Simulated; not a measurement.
# MnGa4: tests of the settings, part 2 of 4

The task, for MnGa4: test the mixing step.

DFT r2SCAN, scalar-relativistic, plane waves, PAW. The steps go on from the part before.

## 4. Mixing step: 0.2

Contents of input.yaml:

```yaml
crystal:
  lattice:
    - [-2.77186439, 2.77186439, 2.77186439]
    - [2.77186439, -2.77186439, 2.77186439]
    - [2.77186439, 2.77186439, -2.77186439]
  atoms:
    - { symbol: Mn, position: [0.0, 0.0, 0.0], spin: 1.26 }
    - { symbol: Ga, position: [0.0, 0.0, 0.5] }
    - { symbol: Ga, position: [0.0, 0.5, 0.0] }
    - { symbol: Ga, position: [0.5, 0.0, 0.0] }
    - { symbol: Ga, position: [0.5, 0.5, 0.5] }
basis:
  ecutwfc: 500
kpoints:
  mp_grid: { grid: [10, 10, 10] }
hamiltonian:
  xc: r2scan
scf:
  occupations: { method: gaussian, width: 0.1 }
  mixing: { beta: 0.2 }
  max_iter: 120
  lower_state_search: "off"
  initial_density: { chi_scale: 0, normalization: atom }
output:
  forces: true
  stress: true
  eigenvalues: true
  populations: true
magnetization:
  spin_polarized: true
```

Started as:

```
dft run input.yaml --threads 1 --pin off --max-ram 2560MiB --backend cpu --events-out ev --progress --plain --runs-dir out
```

Output:

```text
Warning: RAYON_NUM_THREADS=1 ignored (pool sized by the plan → 1); use --threads N
Engine: dft, aarch64-unknown-linux-gnu
Pseudopotentials: kind: paw
Pseudopotential: Mn, paw, valence charge 15, recommended cutoff 500 eV (meta_gga), Mn.paw
Pseudopotential: Ga, paw, valence charge 13, recommended cutoff 500 eV (meta_gga), Ga.paw
Functional definition: r2SCAN
  parameter k0 = 0.174
  parameter k1 = 0.065
  parameter a1 = 4.9479
  exchange = r2scan_x(k0 = k0, k1 = k1, a1 = a1)
  correlation = r2scan_c
Crystal: 5 atoms, lattice volume = 85.188 Å³
Basis set: ecut = 500 eV, 2171 PW (Γ), exchange–correlation on 144×144×144 points (64 copies of the dense FFT grid, shifted against one another)
Bands: 41, of which v1, the nominal top of the filled ones, is band 34 counted from 1 (33 counted from 0)
Symmetry: 48 space group operations
Space group: Im-3m (ITA 229), of the structure as read, at distance tolerance 4.4e-5 Å
Magnetic group: BNS 229.140 (UNI 1642), of the structure as read, at distance tolerance 4.4e-5 Å
k-points: 47 of 1000
Non-local potential: Mn, projectors of the file, l = 0: 3, l = 1: 2, l = 2: 3, l = 3: 1
Non-local potential: Ga, projectors of the file, l = 0: 2, l = 1: 2, l = 2: 3, l = 3: 1
PAW form: soft (Blöchl's): semilocal exchange-correlation on the pseudo side does not see the compensation charge
PAW frozen core: Mn, regenerated for the run's functional (the file was generated under x = pbe(κ = 0.804, μ = 0.2195149727645171), c = pbe(β = 0.06672455060314922))
PAW frozen core: Ga, regenerated for the run's functional (the file was generated under x = pbe(κ = 0.804, μ = 0.2195149727645171), c = pbe(β = 0.06672455060314922))
PAW one-centre angular grid: Mn, 590 points (default); XC on 160 Gauss nodes
PAW one-centre angular grid: Ga, 590 points (default); XC on 160 Gauss nodes
Initial density: superposition of atomic densities (neutral atoms: chi_scale 0, normalization atom)
Starting moments: Σ|m| = 1.26 μB on 1 of 5 sites
Initial wavefunctions: pseudopotential atomic-orbital guess
Functional: x = r2scan, c = r2scan; τ floored in thin density (d = 2e-4 eV/Å³)
SCF iter   1: F=-19035.684077 eV  HF=-19068.846972 eV  |F-HF|=3.32e1  |Δ(HF+E_count)|=         —  Δρ=9.37e-2 (↑6.69e-2 ↓9.37e-2)  dr2=3.71e1  dr2_τ=1.49e-1  dr2_m=1.55e-1  M=0.788 μB ∫|m|=1.007 μB  β_m=0.20  ethr=3.10e-3  ⟨swp⟩=5.8  Hψ=13513  notcnv=0  defer=1
preconditioner: auto → Kerker (q_TF=auto, 2.621 Å⁻¹)  [metal: Δε(μ)=0.022 eV  Ē_g=14.361 eV  σ=0.100 eV  W_gap=0.12  n_scr=18 (ndim 8)  ℏωp=30.9 eV  f_vac=0.000  D(μ)=2.51/eV (n_scr^D=18)]
spin=Collinear: Kerker preconditioning applied to the charge; magnetization (m = ρ↑ − ρ↓) channel mixes plain (no charge-response kernel on spin).
SCF iter   2: F=-19064.663058 eV  HF=-19066.015718 eV  |F-HF|=1.35e0  |Δ(HF+E_count)|=    2.83e0  Δρ=3.01e-2 (↑3.01e-2 ↓2.31e-2)  dr2=3.02e0  dr2_τ=1.02e-2  dr2_m=7.20e-2  M=0.760 μB ∫|m|=1.104 μB  β_m=0.20  ethr=3.10e-3  ⟨swp⟩=3.0  Hψ=8966  notcnv=0  defer=199  κ⁻¹=1.0e0(r=1)
SCF iter   3: F=-19064.493473 eV  HF=-19065.984906 eV  |F-HF|=1.49e0  |Δ(HF+E_count)|=   3.08e-2  Δρ=2.18e-2 (↑2.18e-2 ↓2.02e-2)  dr2=2.74e0  dr2_τ=6.17e-3  dr2_m=4.38e-2  M=0.772 μB ∫|m|=1.122 μB  β_m=1.00  ethr=3.10e-3  ⟨swp⟩=2.1  Hψ=5427  notcnv=0  defer=192  κ⁻¹=1.9e-3(r=2)
SCF iter   4: F=-19065.202844 eV  HF=-19065.608239 eV  |F-HF|=4.05e-1  |Δ(HF+E_count)|=   3.77e-1  Δρ=1.58e-2 (↑6.97e-3 ↓1.58e-2)  dr2=6.36e-1  dr2_τ=9.74e-3  dr2_m=2.10e-2  M=0.779 μB ∫|m|=1.275 μB  β_m=1.00  ethr=3.10e-3  ⟨swp⟩=3.1  Hψ=8107  notcnv=0  defer=192  κ⁻¹=6.6e-6(r=3)
SCF iter   5: F=-19064.994262 eV  HF=-19065.651199 eV  |F-HF|=6.57e-1  |Δ(HF+E_count)|=   4.30e-2  Δρ=1.18e-2 (↑1.18e-2 ↓1.04e-2)  dr2=7.74e-1  dr2_τ=1.68e-3  dr2_m=9.36e-4  M=0.808 μB ∫|m|=1.309 μB  β_m=1.00  ethr=9.50e-4  ⟨swp⟩=2.1  Hψ=6181  notcnv=0  defer=198  κ⁻¹=3.4e-6(r=4)
SCF iter   6: F=-19065.607872 eV  HF=-19065.582590 eV  |F-HF|=2.53e-2  |Δ(HF+E_count)|=   6.86e-2  Δρ=3.06e-3 (↑3.06e-3 ↓2.25e-3)  dr2=7.25e-3  dr2_τ=2.96e-4  dr2_m=3.38e-3  M=0.817 μB ∫|m|=1.342 μB  β_m=1.00  ethr=9.50e-4  ⟨swp⟩=2.1  Hψ=5160  notcnv=0  defer=198  κ⁻¹=3.3e-6(r=5)
SCF iter   7: F=-19065.586457 eV  HF=-19065.595975 eV  |F-HF|=9.52e-3  |Δ(HF+E_count)|=   1.34e-2  Δρ=3.44e-3 (↑3.44e-3 ↓2.52e-3)  dr2=5.54e-2  dr2_τ=1.75e-4  dr2_m=2.74e-4  M=0.827 μB ∫|m|=1.357 μB  β_m=1.00  ethr=1.08e-5  ⟨swp⟩=2.0  Hψ=8400  notcnv=0  defer=194  κ⁻¹=1.6e-6(r=6)
SCF iter   8: F=-19065.586553 eV  HF=-19065.605259 eV  |F-HF|=1.87e-2  |Δ(HF+E_count)|=   9.28e-3  Δρ=3.80e-3 (↑3.80e-3 ↓2.54e-3)  dr2=5.84e-2  dr2_τ=9.89e-5  dr2_m=3.97e-4  M=0.833 μB ∫|m|=1.367 μB  β_m=1.00  ethr=1.08e-5  ⟨swp⟩=1.8  Hψ=4371  notcnv=0  defer=194  κ⁻¹=2.0e-7(r=7)
SCF iter   9: F=-19065.623309 eV  HF=-19065.606152 eV  |F-HF|=1.72e-2  |Δ(HF+E_count)|=   8.93e-4  Δρ=1.15e-3 (↑1.15e-3 ↓4.60e-4)  dr2=2.90e-3  dr2_τ=1.73e-5  dr2_m=3.71e-4  M=0.838 μB ∫|m|=1.380 μB  β_m=1.00  ethr=1.08e-5  ⟨swp⟩=2.0  Hψ=7454  notcnv=0  defer=194  κ⁻¹=4.1e-8(r=8)
SCF iter  10: F=-19065.626735 eV  HF=-19065.610576 eV  |F-HF|=1.62e-2  |Δ(HF+E_count)|=   4.42e-3  Δρ=5.87e-4 (↑5.87e-4 ↓5.57e-4)  dr2=6.63e-4  dr2_τ=4.92e-6  dr2_m=1.74e-4  M=0.842 μB ∫|m|=1.391 μB  β_m=1.00  ethr=4.33e-6  ⟨swp⟩=1.7  Hψ=4246  notcnv=0  defer=194  κ⁻¹=3.1e-8(r=8)
SCF iter  11: F=-19065.628571 eV  HF=-19065.616550 eV  |F-HF|=1.20e-2  |Δ(HF+E_count)|=   5.97e-3  Δρ=7.05e-4 (↑7.05e-4 ↓2.21e-4)  dr2=4.36e-4  dr2_τ=2.70e-6  dr2_m=1.47e-4  M=0.845 μB ∫|m|=1.402 μB  β_m=0.80  ethr=9.89e-7  ⟨swp⟩=2.0  Hψ=7496  notcnv=0  defer=194
Mixer restart at iter 11: flushing history
spin-set hold released at iteration 11 (site moments contracting): the magnetisation degrees of freedom join the quasi-Newton model from the next iteration; the mixer history was flushed
SCF iter  12: F=-19065.629876 eV  HF=-19065.620203 eV  |F-HF|=9.67e-3  |Δ(HF+E_count)|=   3.65e-3  Δρ=5.47e-4 (↑2.97e-4 ↓5.47e-4)  dr2=8.28e-5  dr2_τ=2.34e-6  dr2_m=1.18e-4  M=0.847 μB ∫|m|=1.411 μB  β_m=0.80  ethr=6.51e-7  ⟨swp⟩=2.0  Hψ=7109  notcnv=0  defer=194  κ⁻¹=1.0e0(r=1)
SCF iter  13: F=-19065.630401 eV  HF=-19065.622360 eV  |F-HF|=8.04e-3  |Δ(HF+E_count)|=   2.16e-3  Δρ=4.93e-4 (↑2.92e-4 ↓4.93e-4)  dr2=5.63e-5  dr2_τ=2.10e-6  dr2_m=1.07e-4  M=0.848 μB ∫|m|=1.417 μB  β_m=0.80  ethr=1.24e-7  ⟨swp⟩=2.0  Hψ=6842  notcnv=0  defer=194  κ⁻¹=3.4e-3(r=2)
SCF iter  14: F=-19065.631860 eV  HF=-19065.628580 eV  |F-HF|=3.28e-3  |Δ(HF+E_count)|=   6.22e-3  Δρ=3.95e-4 (↑1.93e-4 ↓3.95e-4)  dr2=1.04e-4  dr2_τ=9.18e-7  dr2_m=5.87e-5  M=0.853 μB ∫|m|=1.442 μB  β_m=0.80  ethr=8.41e-8  ⟨swp⟩=2.9  Hψ=7103  notcnv=0  defer=194  κ⁻¹=3.6e-4(r=3)
SCF iter  15: F=-19065.632044 eV  HF=-19065.629048 eV  |F-HF|=3.00e-3  |Δ(HF+E_count)|=   4.68e-4  Δρ=2.95e-4 (↑2.42e-4 ↓2.95e-4)  dr2=2.67e-5  dr2_τ=6.87e-7  dr2_m=5.16e-5  M=0.854 μB ∫|m|=1.448 μB  β_m=0.80  ethr=8.41e-8  ⟨swp⟩=2.1  Hψ=6751  notcnv=0  defer=194  κ⁻¹=1.9e-4(r=4)
SCF iter  16: F=-19065.632976 eV  HF=-19065.632616 eV  |F-HF|=3.59e-4  |Δ(HF+E_count)|=   3.57e-3  Δρ=1.89e-4 (↑1.10e-4 ↓1.89e-4)  dr2=3.80e-5  dr2_τ=2.79e-7  dr2_m=1.30e-5  M=0.862 μB ∫|m|=1.491 μB  β_m=0.80  ethr=3.98e-8  ⟨swp⟩=3.0  Hψ=7428  notcnv=0  defer=194  κ⁻¹=1.3e-4(r=5)
SCF iter  17: F=-19065.633130 eV  HF=-19065.633141 eV  |F-HF|=1.10e-5  |Δ(HF+E_count)|=   5.24e-4  Δρ=1.25e-4 (↑1.25e-4 ↓8.78e-5)  dr2=5.00e-5  dr2_τ=1.65e-7  dr2_m=3.96e-7  M=0.867 μB ∫|m|=1.524 μB  β_m=0.80  ethr=3.98e-8  ⟨swp⟩=2.9  Hψ=7384  notcnv=0  defer=194  κ⁻¹=1.0e-4(r=6)
SCF iter  18: F=-19065.633165 eV  HF=-19065.633148 eV  |F-HF|=1.64e-5  |Δ(HF+E_count)|=   7.37e-6  Δρ=4.49e-5 (↑4.49e-5 ↓3.84e-5)  dr2=4.84e-6  dr2_τ=4.88e-8  dr2_m=1.96e-7  M=0.867 μB ∫|m|=1.525 μB  β_m=0.80  ethr=3.98e-8  ⟨swp⟩=2.2  Hψ=6768  notcnv=0  defer=194  κ⁻¹=7.5e-5(r=7)
SCF iter  19: F=-19065.633164 eV  HF=-19065.633165 eV  |F-HF|=6.19e-7  |Δ(HF+E_count)|=   1.66e-5  Δρ=4.35e-5 (↑3.37e-5 ↓4.35e-5)  dr2=5.77e-6  dr2_τ=3.23e-8  dr2_m=1.23e-7  M=0.867 μB ∫|m|=1.527 μB  β_m=0.80  ethr=7.22e-9  ⟨swp⟩=2.0  Hψ=6834  notcnv=0  defer=194  κ⁻¹=1.8e-5(r=8)
SCF iter  20: F=-19065.633168 eV  HF=-19065.633167 eV  |F-HF|=1.13e-6  |Δ(HF+E_count)|=   2.13e-6  Δρ=2.19e-5 (↑2.19e-5 ↓1.12e-5)  dr2=5.42e-7  dr2_τ=2.92e-9  dr2_m=3.12e-8  M=0.868 μB ∫|m|=1.531 μB  β_m=0.80  ethr=7.22e-9  ⟨swp⟩=2.0  Hψ=6835  notcnv=0  defer=194  κ⁻¹=1.7e-5(r=8)
SCF iter  21: F=-19065.633168 eV  HF=-19065.633168 eV  |F-HF|=5.83e-7  |Δ(HF+E_count)|=   1.34e-6  Δρ=1.98e-5 (↑1.77e-5 ↓1.98e-5)  dr2=1.37e-6  dr2_τ=4.67e-9  dr2_m=7.01e-9  M=0.867 μB ∫|m|=1.529 μB  β_m=0.80  ethr=8.09e-10  ⟨swp⟩=2.1  Hψ=6847  notcnv=0  defer=194  κ⁻¹=1.1e-5(r=8)
SCF iter  22: F=-19065.633169 eV  HF=-19065.633168 eV  |F-HF|=1.47e-7  |Δ(HF+E_count)|=   5.74e-8  Δρ=4.83e-6 (↑4.83e-6 ↓4.05e-6)  dr2=3.73e-8  dr2_τ=4.13e-10  dr2_m=2.02e-9  M=0.867 μB ∫|m|=1.530 μB  β_m=0.80  ethr=1.49e-10  ⟨swp⟩=9.0  Hψ=17699  notcnv=0  κ⁻¹=1.2e-5(r=8)
SCF iter  23: F=-19065.633168 eV  HF=-19065.633168 eV  |F-HF|=4.14e-7  |Δ(HF+E_count)|=   3.30e-7  Δρ=3.65e-6 (↑3.65e-6 ↓3.23e-6)  dr2=2.01e-8  dr2_τ=1.97e-10  dr2_m=5.85e-10  M=0.867 μB ∫|m|=1.529 μB  β_m=0.80  ethr=5.57e-11  ⟨swp⟩=4.9  Hψ=15398  notcnv=0  κ⁻¹=3.6e-6(r=8)
SCF iter  24: F=-19065.633169 eV  HF=-19065.633169 eV  |F-HF|=2.30e-8  |Δ(HF+E_count)|=   4.95e-7  Δρ=5.13e-6 (↑3.45e-6 ↓5.13e-6)  dr2=4.67e-8  dr2_τ=1.44e-10  dr2_m=9.37e-10  M=0.867 μB ∫|m|=1.530 μB  β_m=0.80  ethr=3.00e-11  ⟨swp⟩=5.1  Hψ=15807  notcnv=0  κ⁻¹=1.3e-5(r=8)
SCF iter  25: F=-19065.633169 eV  HF=-19065.633169 eV  |F-HF|=3.40e-8  |Δ(HF+E_count)|=   8.26e-9  Δρ=3.23e-6 (↑2.02e-6 ↓3.23e-6)  dr2=1.98e-8  dr2_τ=6.60e-11  dr2_m=4.79e-10  M=0.867 μB ∫|m|=1.530 μB  ethr=3.00e-11  ⟨swp⟩=4.0  Hψ=11254  notcnv=0
SCF 1 converged in 25 iterations: F = -19065.633169 eV  dr2 = 1.98e-8
this state was not tested for a lower state beside it, because the mixer in use, unlike msr1, does not test its closes by its own steps (another_mixer; see scf.mixing.algorithm and scf.lower_state_search)
SCF converged after 25 iterations
Magnetization: 0.8674 μB (33.9337 up, 33.0663 down)
Absolute magnetization: 1.5222 μB (∫|ρ↑−ρ↓|, with the PAW one-centre terms)
Spin contamination: 0.1529 ħ² per cell (⟨S²⟩ above its minimum at these occupations)
Per-site moments (μB) at R_I (Å): [(1.1448127006554898, 0.990208303254001), (-0.03227736389312281, 0.990208303254001), (-0.03227736389312263, 0.990208303254001), (-0.03227736389312237, 0.990208303254001), (-0.032277363893122704, 0.990208303254001)]
Free energy (F): -19065.633169 eV
Harris-Foulkes:  -19065.633169 eV  (|F-HF|=3.40e-8)
Internal energy: -19065.625398 eV  (E = F + TS)
E sigma→0 (E₀):  -19065.629283 eV
Entropy (-TS):   -0.007771 eV (-1.554 meV/atom)
Fermi energy:    11.010188 eV
--- Per-component energies (eV) ---
  E_band       = -419.865820
  E_kinetic    = 772.120708
  E_local      = -9722.496276  (includes V_loc(G=0)·N_el)
  E_nonlocal   = 1938.440366
  E_hartree    = 4483.474918
  E_xc         = -363.174227
  E_vxc        = -406.042257  (∫ρ·V_xc dr)
  E_paw        = -9313.313469  (= ΣΔE_a)
  E_vpaw       = -1993.333311  (= ΣTr[D̂ρ^β])
  E_aug_tail   = -0.000143  (compensation charges beyond the density's cutoff)
  E_vtau       = 24.504237  (kinetic-family band-sum trace: ∫τ·v_τ [+ j·A + Jᵃ·Aᵃ] dr)
  E_ewald      = -6857.781953
  E_core_change = -2.895323  (= ΣΔE_core)
  E_smearing   = -0.007771  (= −TS)
  E_closure    = 0.000000  (closes the sum)
  Σ components = -19065.633169   (vs F -19065.633169, Δ=0.00e0)
--- Forces (eV/Å), atoms counted from 1 ---
  atom   1  Mn    -0.00000000     0.00000000     0.00000000
  atom   2  Ga     0.00000000     0.00000000     0.00000000
  atom   3  Ga     0.00000000    -0.00000000     0.00000000
  atom   4  Ga     0.00000000    -0.00000000    -0.00000000
  atom   5  Ga     0.00000000     0.00000000    -0.00000000
  max |Σ_I F_I| component: 2.18e-29 eV/Å
--- Stress (GPa, compression-positive) ---
        0.175373       0.000000      -0.000000
       -0.000000       0.175373       0.000000
        0.000000      -0.000000       0.175373
  P = ⅓ Tr σ = 0.1754 GPa (1.754 kbar)
--- Band table (eV; the first three rows and the last of 94) ---
  k-point 0 ↑: bands = ["-71.9154", "-39.4326", "-39.4326", "-39.4326", "-4.7184", "-4.7184", "-4.6212", "-4.6111", "-4.6111", "-4.5433", "-4.5433", "-4.5433", "-4.3770", "-4.3770", "-4.3770", "-4.3674", "-4.3674", "-4.3674", "-4.2359", "-4.2359", "-4.2359", "-4.0844", "-4.0844", "-4.0844", "-0.4254", "6.8655", "6.8655", "6.8655", "8.9856", "8.9856", "9.0650", "9.0650", "9.0650", "9.9745", "9.9745", "9.9745", "12.4633", "12.4633", "12.4633", "14.9427", "15.7539"]
  k-point 1 ↑: bands = ["-71.9154", "-39.4328", "-39.4327", "-39.4326", "-4.7127", "-4.7059", "-4.6119", "-4.6037", "-4.6011", "-4.5461", "-4.5341", "-4.5338", "-4.3809", "-4.3769", "-4.3745", "-4.3732", "-4.3669", "-4.3667", "-4.2423", "-4.2387", "-4.2382", "-4.1020", "-4.0933", "-4.0925", "-0.3230", "6.5154", "6.6737", "6.7914", "8.7221", "8.8614", "8.8821", "9.0296", "9.0918", "10.0926", "10.2091", "10.2519", "12.5725", "12.7372", "12.7594", "15.2976", "15.9861"]
  k-point 2 ↑: bands = ["-71.9154", "-39.4331", "-39.4329", "-39.4326", "-4.6965", "-4.6695", "-4.5891", "-4.5820", "-4.5702", "-4.5542", "-4.5080", "-4.5071", "-4.3925", "-4.3902", "-4.3804", "-4.3737", "-4.3611", "-4.3587", "-4.2619", "-4.2468", "-4.2448", "-4.1522", "-4.1187", "-4.1155", "-0.0156", "5.5786", "6.2800", "6.6145", "8.1894", "8.7157", "8.7630", "8.9443", "8.9996", "10.4644", "10.5901", "10.7961", "13.0005", "13.1677", "13.5002", "16.2149", "16.4744"]
  k-point 46 ↓: bands = ["-70.2711", "-37.7974", "-37.7974", "-37.7974", "-4.6860", "-4.6860", "-4.6860", "-4.5697", "-4.5697", "-4.5697", "-4.4364", "-4.4364", "-4.4364", "-4.3866", "-4.3866", "-4.3866", "-4.3480", "-4.3480", "-4.3480", "-4.2587", "-4.2587", "-4.2120", "-4.0812", "-4.0812", "3.8809", "3.8809", "3.8809", "5.2132", "6.0822", "6.0822", "8.8845", "8.8845", "8.8845", "12.3717", "12.3717", "13.9185", "15.0412", "15.0412", "15.0412", "18.3913", "18.3913"]
--- Löwdin populations: 5 sites ---
  site symbol       q [e]    m [muB]
     0     Mn     14.5264     1.2137
     1     Ga     13.0842    -0.0826
     2     Ga     13.0842    -0.0826
     3     Ga     13.0842    -0.0826
     4     Ga     13.0842    -0.0826
  spilling = 0.002039 (of n_electrons = 67.000000)
```

Wall time 2.1 min (1 thread of Arm Neoverse V1, shared host); peak memory 0.77 GiB.

Result: -3813.1259 eV/atom at zero smearing, pressure 0.18 GPa and no gap on the mesh. Site moments in spheres: Mn +1.14 μB; cell moment 0.87 μB. The log warns that the state wasn't tested for a lower one.

(Continued in part 3 of 4.)
